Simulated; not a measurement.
# W3O: a frozen normal mode

Aim: for W3O, freeze in mode 4 at growing amplitude.

Program: an electronic-structure code. Level of theory: DFT PBE, scalar-relativistic, plane waves, PAW. These are calculated values, not measurements.

3 further runs of the same task are left out: 1 that didn't finish, 2 set aside as unsound or not needed. Runs told in other sessions of the task aren't counted.

### 1 The starting structure

The structure is cubic, space group Pm-3n (No. 223). Conventional cell: a = 4.885 Å, b = 4.885 Å, c = 4.885 Å, α = 90.00°, β = 90.00°, γ = 90.00°. Around W (site symmetry -4m2) lie 2 W at 2.44 Å and 4 O at 2.73 Å. O (site symmetry m-3) is surrounded by 12 W at 2.73 Å.

Structure file:

```
W O
1.0
     4.88450    0.00000    0.00000
     0.00000    4.88450    0.00000
     0.00000    0.00000    4.88450
W O
6 2
Direct
  0.50000 0.75000 0.00000
  0.00000 0.50000 0.75000
  0.25000 0.00000 0.50000
  0.50000 0.25000 0.00000
  0.00000 0.50000 0.25000
  0.75000 0.00000 0.50000
  0.50000 0.50000 0.50000
  0.00000 0.00000 0.00000
```

It goes back to an entry of the Materials Project, which need not be the stable form.

This cell was relaxed beforehand with the same method: volume 14.57 Å³/atom, gap on the mesh none (metal).

### 2 The reference cell

The reference gives a free energy of -63432.0217 eV, pressure -0.01 GPa, largest force 0.000 eV/Å and gap on the mesh none (metal). It was computed beforehand with the settings of the runs below.

### 3 Next: a frozen normal mode

Mode 4 of the phonon run on this cell, counted from the lowest, is frozen in: each atom moves by x times its row below, so x is the largest displacement.

```
atom     ux      uy     uz
  W1  0.000  -0.024  0.000
  W2  0.000  -0.031  0.000
  W3  0.000  -0.031  0.000
  W4  0.000  -0.024  0.000
  W5  0.000  -0.031  0.000
  W6  0.000  -0.031  0.000
  O7  0.000   1.000  0.000
  O8  0.000   1.000  0.000
```

### 4 At x = -0.260 Å

input.yaml reads:

```yaml
crystal:
  lattice:
    - [4.8845028706, 0.0, 0.0]
    - [0.0, 4.8845028706, 0.0]
    - [0.0, 0.0, 4.8845028706]
  atoms:
    - { symbol: W, position: [0.5, 0.7512973111, 0.0] }
    - { symbol: W, position: [0.0, 0.5016675432, 0.75] }
    - { symbol: W, position: [0.25, 0.0016675432, 0.5] }
    - { symbol: W, position: [0.5, 0.2512973111, 0.0] }
    - { symbol: W, position: [0.0, 0.5016675432, 0.25] }
    - { symbol: W, position: [0.75, 0.0016675432, 0.5] }
    - { symbol: O, position: [0.5, 0.4467704274, 0.5] }
    - { symbol: O, position: [0.0, -0.0532295726, 0.0] }
basis:
  ecutwfc: 420
kpoints:
  mp_grid: { grid: [8, 8, 8] }
hamiltonian:
  xc: pbe
scf:
  occupations: { method: gaussian, width: 0.15 }
output:
  forces: true
  stress: true
  eigenvalues: true
```

On the command line:

```sh
> dft run input.yaml --threads 2 --pin off --max-ram 5120MiB --backend cpu --events-out ev --progress --plain --runs-dir out
```

The log of the run (excerpt; [...] marks lines left out):

```text
Warning: RAYON_NUM_THREADS=2 ignored (pool sized by the plan → 2); use --threads N
[...]
Pseudopotentials: kind: paw
Pseudopotential: W, paw, valence charge 14, recommended cutoff 420 eV (normal), W.paw
Pseudopotential: O, paw, valence charge 6, recommended cutoff 420 eV (normal), O.paw
Functional definition: PBE
[...]
Crystal: 8 atoms, lattice volume = 116.536 Å³
Basis set: ecut = 420 eV, 2301 PW (Γ), exchange–correlation on 72×72×72 points (8 copies of the dense FFT grid, shifted against one another)
Bands: 58, of which v1, the nominal top of the filled ones, is band 48 counted from 1 (47 counted from 0)
Symmetry: 8 space group operations
Space group: P42mc (ITA 105), of the structure as read, at distance tolerance 4.9e-5 Å
k-points: 75 of 512 (time reversal used)
[...]
SCF iter   1: F=—  HF=-63432.358715 eV  |F-HF|=—  |Δ(HF+E_count)|=         —  Δρ=1.44e-2  dr2=1.96e-1  ethr=1.77e-3  ⟨swp⟩=4.4  Hψ=16129  notcnv=0
[...]
SCF iter   7: F=-63432.323824 eV  HF=-63432.323824 eV  |F-HF|=6.55e-11  |Δ(HF+E_count)|=  3.20e-10  Δρ=1.28e-6  dr2=1.46e-9  ethr=1.04e-10  ⟨swp⟩=9.3  Hψ=15699  notcnv=0
[...]
SCF converged after 7 iterations
Free energy (F): -63432.323824 eV
[...]
E sigma→0 (E₀):  -63432.287564 eV
Entropy (-TS):   -0.072520 eV (-9.065 meV/atom)
Fermi energy:    19.360894 eV
[...]
--- Forces (eV/Å), atoms counted from 1 ---
  atom   1  W      0.00000000     0.35073511     0.00000000
  atom   2  W      0.00000000     0.38119910    -0.15471818
  atom   3  W     -0.15471818     0.38119910     0.00000000
  atom   4  W     -0.00000000     0.35073511     0.00000000
  atom   5  W      0.00000000     0.38119910     0.15471818
  atom   6  W      0.15471818     0.38119910     0.00000000
  atom   7  O      0.00000000    -1.11314549     0.00000000
  atom   8  O      0.00000000    -1.11314549     0.00000000
[...]
--- Stress (GPa, compression-positive) ---
        0.761079       0.000000       0.000000
        0.000000       0.017283       0.000000
        0.000000       0.000000       0.761079
  P = ⅓ Tr σ = 0.5131 GPa (5.131 kbar)
--- Band table (eV; the first three rows and the last of 75) ---
[...]
```

Run time: 35 s. Hardware: 2 threads of Intel Xeon at 2.50GHz (Skylake/Cascade Lake), shared host; peak memory 0.63 GiB.

### 5 x = 0.195 Å

input.yaml reads:

```yaml
crystal:
  lattice:
    - [4.8845028706, 0.0, 0.0]
    - [0.0, 4.8845028706, 0.0]
    - [0.0, 0.0, 4.8845028706]
  atoms:
    - { symbol: W, position: [0.5, 0.7490270167, 0.0] }
    - { symbol: W, position: [0.0, 0.4987493426, 0.75] }
    - { symbol: W, position: [0.25, -0.0012506574, 0.5] }
    - { symbol: W, position: [0.5, 0.2490270167, 0.0] }
    - { symbol: W, position: [0.0, 0.4987493426, 0.25] }
    - { symbol: W, position: [0.75, -0.0012506574, 0.5] }
    - { symbol: O, position: [0.5, 0.5399221794, 0.5] }
    - { symbol: O, position: [0.0, 0.0399221794, 0.0] }
basis:
  ecutwfc: 420
kpoints:
  mp_grid: { grid: [8, 8, 8] }
hamiltonian:
  xc: pbe
scf:
  occupations: { method: gaussian, width: 0.15 }
output:
  forces: true
  stress: true
  eigenvalues: true
```

On the command line:

```sh
> dft run input.yaml --threads 2 --pin off --max-ram 5120MiB --backend cpu --events-out ev --progress --plain --runs-dir out
```

The log of the run (excerpt; [...] marks lines left out):

```text
Warning: RAYON_NUM_THREADS=2 ignored (pool sized by the plan → 2); use --threads N
[...]
Pseudopotentials: kind: paw
Pseudopotential: W, paw, valence charge 14, recommended cutoff 420 eV (normal), W.paw
Pseudopotential: O, paw, valence charge 6, recommended cutoff 420 eV (normal), O.paw
Functional definition: PBE
[...]
Crystal: 8 atoms, lattice volume = 116.536 Å³
Basis set: ecut = 420 eV, 2301 PW (Γ), exchange–correlation on 72×72×72 points (8 copies of the dense FFT grid, shifted against one another)
Bands: 58, of which v1, the nominal top of the filled ones, is band 48 counted from 1 (47 counted from 0)
Symmetry: 8 space group operations
Space group: P42mc (ITA 105), of the structure as read, at distance tolerance 4.9e-5 Å
k-points: 75 of 512 (time reversal used)
[...]
SCF converged after 6 iterations
Free energy (F): -63432.192454 eV
[...]
E sigma→0 (E₀):  -63432.155079 eV
Entropy (-TS):   -0.074750 eV (-9.344 meV/atom)
Fermi energy:    19.352434 eV
[...]
--- Forces (eV/Å), atoms counted from 1 ---
  atom   1  W      0.00000000    -0.25227748     0.00000000
  atom   2  W      0.00000000    -0.29745291    -0.08674460
  atom   3  W     -0.08674460    -0.29745291     0.00000000
  atom   4  W     -0.00000000    -0.25227748     0.00000000
  atom   5  W      0.00000000    -0.29745291     0.08674460
  atom   6  W      0.08674460    -0.29745291     0.00000000
  atom   7  O     -0.00000000     0.84729442     0.00000000
  atom   8  O     -0.00000000     0.84729442     0.00000000
[...]
--- Stress (GPa, compression-positive) ---
        0.432764       0.000000       0.000000
        0.000000      -0.044721       0.000000
        0.000000       0.000000       0.432764
  P = ⅓ Tr σ = 0.2736 GPa (2.736 kbar)
--- Band table (eV; the first three rows and the last of 75) ---
[...]
```

Wall time 35 s (2 threads of Intel Xeon at 2.50GHz (Skylake/Cascade Lake), shared host); peak memory 0.63 GiB.

### 6 x = -0.130 Å

input.yaml reads:

```yaml
crystal:
  lattice:
    - [4.8845028706, 0.0, 0.0]
    - [0.0, 4.8845028706, 0.0]
    - [0.0, 0.0, 4.8845028706]
  atoms:
    - { symbol: W, position: [0.5, 0.7506486555, 0.0] }
    - { symbol: W, position: [0.0, 0.5008337716, 0.75] }
    - { symbol: W, position: [0.25, 0.0008337716, 0.5] }
    - { symbol: W, position: [0.5, 0.2506486555, 0.0] }
    - { symbol: W, position: [0.0, 0.5008337716, 0.25] }
    - { symbol: W, position: [0.75, 0.0008337716, 0.5] }
    - { symbol: O, position: [0.5, 0.4733852137, 0.5] }
    - { symbol: O, position: [0.0, -0.0266147863, 0.0] }
basis:
  ecutwfc: 420
kpoints:
  mp_grid: { grid: [8, 8, 8] }
hamiltonian:
  xc: pbe
scf:
  occupations: { method: gaussian, width: 0.15 }
output:
  forces: true
  stress: true
  eigenvalues: true
  write_density: true
  write_potential: true
  elf: true
  volumetric_format: npy
```

On the command line:

```sh
> dft run input.yaml --threads 2 --pin off --max-ram 5120MiB --backend cpu --events-out ev --progress --plain --runs-dir out
```

The log of the run (excerpt; [...] marks lines left out):

```text
[...]
SCF converged after 6 iterations
Free energy (F): -63432.097715 eV
[...]
E sigma→0 (E₀):  -63432.059379 eV
Entropy (-TS):   -0.076671 eV (-9.584 meV/atom)
Fermi energy:    19.345224 eV
[...]
--- Forces (eV/Å), atoms counted from 1 ---
  atom   1  W      0.00000000     0.16295696     0.00000000
  atom   2  W     -0.00000000     0.20231732    -0.03875952
  atom   3  W     -0.03875952     0.20231732     0.00000000
  atom   4  W     -0.00000000     0.16295696     0.00000000
  atom   5  W     -0.00000000     0.20231732     0.03875952
  atom   6  W      0.03875952     0.20231732     0.00000000
  atom   7  O      0.00000000    -0.56766834     0.00000000
  atom   8  O      0.00000000    -0.56766834     0.00000000
[...]
--- Stress (GPa, compression-positive) ---
        0.191480       0.000000       0.000000
        0.000000      -0.041971       0.000000
        0.000000       0.000000       0.191480
  P = ⅓ Tr σ = 0.1137 GPa (1.137 kbar)
--- Band table (eV; the first three rows and the last of 75) ---
[...]
```

Wall time 49 s (2 threads of Intel Xeon at 2.50GHz (Skylake/Cascade Lake), shared host); peak memory 0.64 GiB.

Density in a lattice plane of the grid's cell (edges 4.88 and 4.88 Å, at 0.001 of the third edge), which holds W and O.

Ten even steps from ' ' (0.19 e/Å³) to '@' (7.34 e/Å³):
```
##**--..                                  ..--**
----..                                      ..--
..                                              
                                                
                                                
                                                
        ..::--::..              ..::--::..      
    ..::==++**++==::..      ..::==++**++==::..  
    ..==**##******==::      ::==******##**==..  
    ::==****++****==::..  ..::==****++****==::  
    ..==**##******==::      ::==******##**==..  
    ..::==++**++==::..      ..::==++**++==::..  
        ..::--::..              ..::--::..      
                                                
                                                
                                                
..                                              
----..                                      ..--
##**--..                                  ..--**
@@%%++::                                  ::++%%
```
Columns run along the first of these edges and rows up along the second, over one cell in 24 and 20 even steps from the bottom left corner. Atoms in the plane (fractional): W at (0.25, 0.50), W at (0.75, 0.50), O at (0.00, 0.00).

ELF in the same plane.

Ten even steps from '0' (0.04) to '9' (0.81):
```
789963223444444432236998
999842234444444443224899
887421234555455543212478
432111235566666553211123
211001123456665432110011
221112332345554323321112
322356764323432346765322
434688887633433678888643
446885347854445874358864
446872026864446862027864
446885347854445874358864
434688887633433678888643
322356764323432346765322
221112332345554323321112
211001123456665432110011
432111235566666553211123
887421234555455543212478
999842234444444443224899
789963223444444432236998
579973223344444332237997
```
Columns run along the first of these edges and rows up along the second, over one cell in 24 and 20 even steps from the bottom left corner. Atoms in the plane (fractional): W at (0.25, 0.50), W at (0.75, 0.50), O at (0.00, 0.00).

Both are smooth fields of the valence electrons: close to the nuclei they are not physical.

Maxima of ELF outside the ion cores: 0.83 in the shell around O, 0.6 Å from O; 0.56 between the atoms, 1.7 Å from W.

### 7 x = 0.065 Å

input.yaml reads:

```yaml
crystal:
  lattice:
    - [4.8845028706, 0.0, 0.0]
    - [0.0, 4.8845028706, 0.0]
    - [0.0, 0.0, 4.8845028706]
  atoms:
    - { symbol: W, position: [0.5, 0.7496756722, 0.0] }
    - { symbol: W, position: [0.0, 0.4995831142, 0.75] }
    - { symbol: W, position: [0.25, -0.0004168858, 0.5] }
    - { symbol: W, position: [0.5, 0.2496756722, 0.0] }
    - { symbol: W, position: [0.0, 0.4995831142, 0.25] }
    - { symbol: W, position: [0.75, -0.0004168858, 0.5] }
    - { symbol: O, position: [0.5, 0.5133073931, 0.5] }
    - { symbol: O, position: [0.0, 0.0133073931, 0.0] }
basis:
  ecutwfc: 420
kpoints:
  mp_grid: { grid: [8, 8, 8] }
hamiltonian:
  xc: pbe
scf:
  occupations: { method: gaussian, width: 0.15 }
output:
  forces: true
  stress: true
  eigenvalues: true
```

On the command line:

```sh
> dft run input.yaml --threads 2 --pin off --max-ram 5120MiB --backend cpu --events-out ev --progress --plain --runs-dir out
```

The log of the run (excerpt; [...] marks lines left out):

```text
[...]
SCF converged after 6 iterations
Free energy (F): -63432.040725 eV
[...]
E sigma→0 (E₀):  -63432.001862 eV
Entropy (-TS):   -0.077728 eV (-9.716 meV/atom)
Fermi energy:    19.340327 eV
[...]
--- Forces (eV/Å), atoms counted from 1 ---
  atom   1  W      0.00000000    -0.07997572     0.00000000
  atom   2  W     -0.00000000    -0.10198199    -0.00985367
  atom   3  W     -0.00985367    -0.10198199     0.00000000
  atom   4  W     -0.00000000    -0.07997572     0.00000000
  atom   5  W      0.00000000    -0.10198199     0.00985367
  atom   6  W      0.00985367    -0.10198199     0.00000000
  atom   7  O     -0.00000000     0.28397868     0.00000000
  atom   8  O     -0.00000000     0.28397868     0.00000000
[...]
--- Stress (GPa, compression-positive) ---
        0.041959       0.000000       0.000000
        0.000000      -0.019011       0.000000
        0.000000       0.000000       0.041959
  P = ⅓ Tr σ = 0.0216 GPa (0.216 kbar)
--- Band table (eV; the first three rows and the last of 75) ---
[...]
```

It took 36 s on 2 threads of Intel Xeon at 2.50GHz (Skylake/Cascade Lake), shared host; peak memory 0.63 GiB.

### 8 Point x = 0.228 Å

input.yaml reads:

```yaml
crystal:
  lattice:
    - [4.8845028706, 0.0, 0.0]
    - [0.0, 4.8845028706, 0.0]
    - [0.0, 0.0, 4.8845028706]
  atoms:
    - { symbol: W, position: [0.5, 0.7488648528, 0.0] }
    - { symbol: W, position: [0.0, 0.4985408997, 0.75] }
    - { symbol: W, position: [0.25, -0.0014591003, 0.5] }
    - { symbol: W, position: [0.5, 0.2488648528, 0.0] }
    - { symbol: W, position: [0.0, 0.4985408997, 0.25] }
    - { symbol: W, position: [0.75, -0.0014591003, 0.5] }
    - { symbol: O, position: [0.5, 0.546575876, 0.5] }
    - { symbol: O, position: [0.0, 0.046575876, 0.0] }
basis:
  ecutwfc: 420
kpoints:
  mp_grid: { grid: [8, 8, 8] }
hamiltonian:
  xc: pbe
scf:
  occupations: { method: gaussian, width: 0.15 }
output:
  forces: true
  stress: true
  eigenvalues: true
```

On the command line:

```sh
> dft run input.yaml --threads 2 --pin off --max-ram 5120MiB --backend cpu --events-out ev --progress --plain --runs-dir out
```

The log of the run (excerpt; [...] marks lines left out):

```text
Warning: RAYON_NUM_THREADS=2 ignored (pool sized by the plan → 2); use --threads N
[...]
Pseudopotentials: kind: paw
Pseudopotential: W, paw, valence charge 14, recommended cutoff 420 eV (normal), W.paw
Pseudopotential: O, paw, valence charge 6, recommended cutoff 420 eV (normal), O.paw
Functional definition: PBE
[...]
Crystal: 8 atoms, lattice volume = 116.536 Å³
Basis set: ecut = 420 eV, 2301 PW (Γ), exchange–correlation on 72×72×72 points (8 copies of the dense FFT grid, shifted against one another)
Bands: 58, of which v1, the nominal top of the filled ones, is band 48 counted from 1 (47 counted from 0)
Symmetry: 8 space group operations
Space group: P42mc (ITA 105), of the structure as read, at distance tolerance 4.9e-5 Å
k-points: 75 of 512 (time reversal used)
[...]
SCF converged after 6 iterations
Free energy (F): -63432.253688 eV
[...]
E sigma→0 (E₀):  -63432.216890 eV
Entropy (-TS):   -0.073597 eV (-9.200 meV/atom)
Fermi energy:    19.356653 eV
[...]
--- Forces (eV/Å), atoms counted from 1 ---
  atom   1  W      0.00000000    -0.30022815     0.00000000
  atom   2  W      0.00000000    -0.34124531    -0.11832911
  atom   3  W     -0.11832911    -0.34124531     0.00000000
  atom   4  W     -0.00000000    -0.30022815     0.00000000
  atom   5  W      0.00000000    -0.34124531     0.11832911
  atom   6  W      0.11832911    -0.34124531     0.00000000
  atom   7  O     -0.00000000     0.98284249     0.00000000
  atom   8  O     -0.00000000     0.98284249     0.00000000
[...]
--- Stress (GPa, compression-positive) ---
        0.585746       0.000000       0.000000
        0.000000      -0.024069       0.000000
        0.000000       0.000000       0.585746
  P = ⅓ Tr σ = 0.3825 GPa (3.825 kbar)
--- Band table (eV; the first three rows and the last of 75) ---
[...]
```

Wall time 37 s (2 threads of Intel Xeon at 2.50GHz (Skylake/Cascade Lake), shared host); peak memory 0.63 GiB.

### 9 At x = 0.163 Å

input.yaml reads:

```yaml
crystal:
  lattice:
    - [4.8845028706, 0.0, 0.0]
    - [0.0, 4.8845028706, 0.0]
    - [0.0, 0.0, 4.8845028706]
  atoms:
    - { symbol: W, position: [0.5, 0.7491891806, 0.0] }
    - { symbol: W, position: [0.0, 0.4989577855, 0.75] }
    - { symbol: W, position: [0.25, -0.0010422145, 0.5] }
    - { symbol: W, position: [0.5, 0.2491891806, 0.0] }
    - { symbol: W, position: [0.0, 0.4989577855, 0.25] }
    - { symbol: W, position: [0.75, -0.0010422145, 0.5] }
    - { symbol: O, position: [0.5, 0.5332684829, 0.5] }
    - { symbol: O, position: [0.0, 0.0332684829, 0.0] }
basis:
  ecutwfc: 420
kpoints:
  mp_grid: { grid: [8, 8, 8] }
hamiltonian:
  xc: pbe
scf:
  occupations: { method: gaussian, width: 0.15 }
output:
  forces: true
  stress: true
  eigenvalues: true
```

On the command line:

```sh
> dft run input.yaml --threads 2 --pin off --max-ram 5120MiB --backend cpu --events-out ev --progress --plain --runs-dir out
```

The log of the run (excerpt; [...] marks lines left out):

```text
Warning: RAYON_NUM_THREADS=2 ignored (pool sized by the plan → 2); use --threads N
[...]
Pseudopotentials: kind: paw
Pseudopotential: W, paw, valence charge 14, recommended cutoff 420 eV (normal), W.paw
Pseudopotential: O, paw, valence charge 6, recommended cutoff 420 eV (normal), O.paw
Functional definition: PBE
[...]
Crystal: 8 atoms, lattice volume = 116.536 Å³
Basis set: ecut = 420 eV, 2301 PW (Γ), exchange–correlation on 72×72×72 points (8 copies of the dense FFT grid, shifted against one another)
Bands: 58, of which v1, the nominal top of the filled ones, is band 48 counted from 1 (47 counted from 0)
Symmetry: 8 space group operations
Space group: P42mc (ITA 105), of the structure as read, at distance tolerance 4.9e-5 Å
k-points: 75 of 512 (time reversal used)
[...]
SCF converged after 6 iterations
Free energy (F): -63432.140405 eV
[...]
E sigma→0 (E₀):  -63432.102501 eV
Entropy (-TS):   -0.075810 eV (-9.476 meV/atom)
Fermi energy:    19.348579 eV
[...]
--- Forces (eV/Å), atoms counted from 1 ---
  atom   1  W      0.00000000    -0.20662010     0.00000000
  atom   2  W      0.00000000    -0.25085426    -0.06027085
  atom   3  W     -0.06027085    -0.25085426     0.00000000
  atom   4  W     -0.00000000    -0.20662010     0.00000000
  atom   5  W      0.00000000    -0.25085426     0.06027085
  atom   6  W      0.06027085    -0.25085426     0.00000000
  atom   7  O     -0.00000000     0.70842325     0.00000000
  atom   8  O     -0.00000000     0.70842325     0.00000000
[...]
--- Stress (GPa, compression-positive) ---
        0.301269       0.000000       0.000000
        0.000000      -0.048788       0.000000
        0.000000       0.000000       0.301269
  P = ⅓ Tr σ = 0.1846 GPa (1.846 kbar)
--- Band table (eV; the first three rows and the last of 75) ---
[...]
```

Wall time 34 s (2 threads of Intel Xeon at 2.50GHz (Skylake/Cascade Lake), shared host); peak memory 0.63 GiB.

(Part 1 of 2 ends here.)
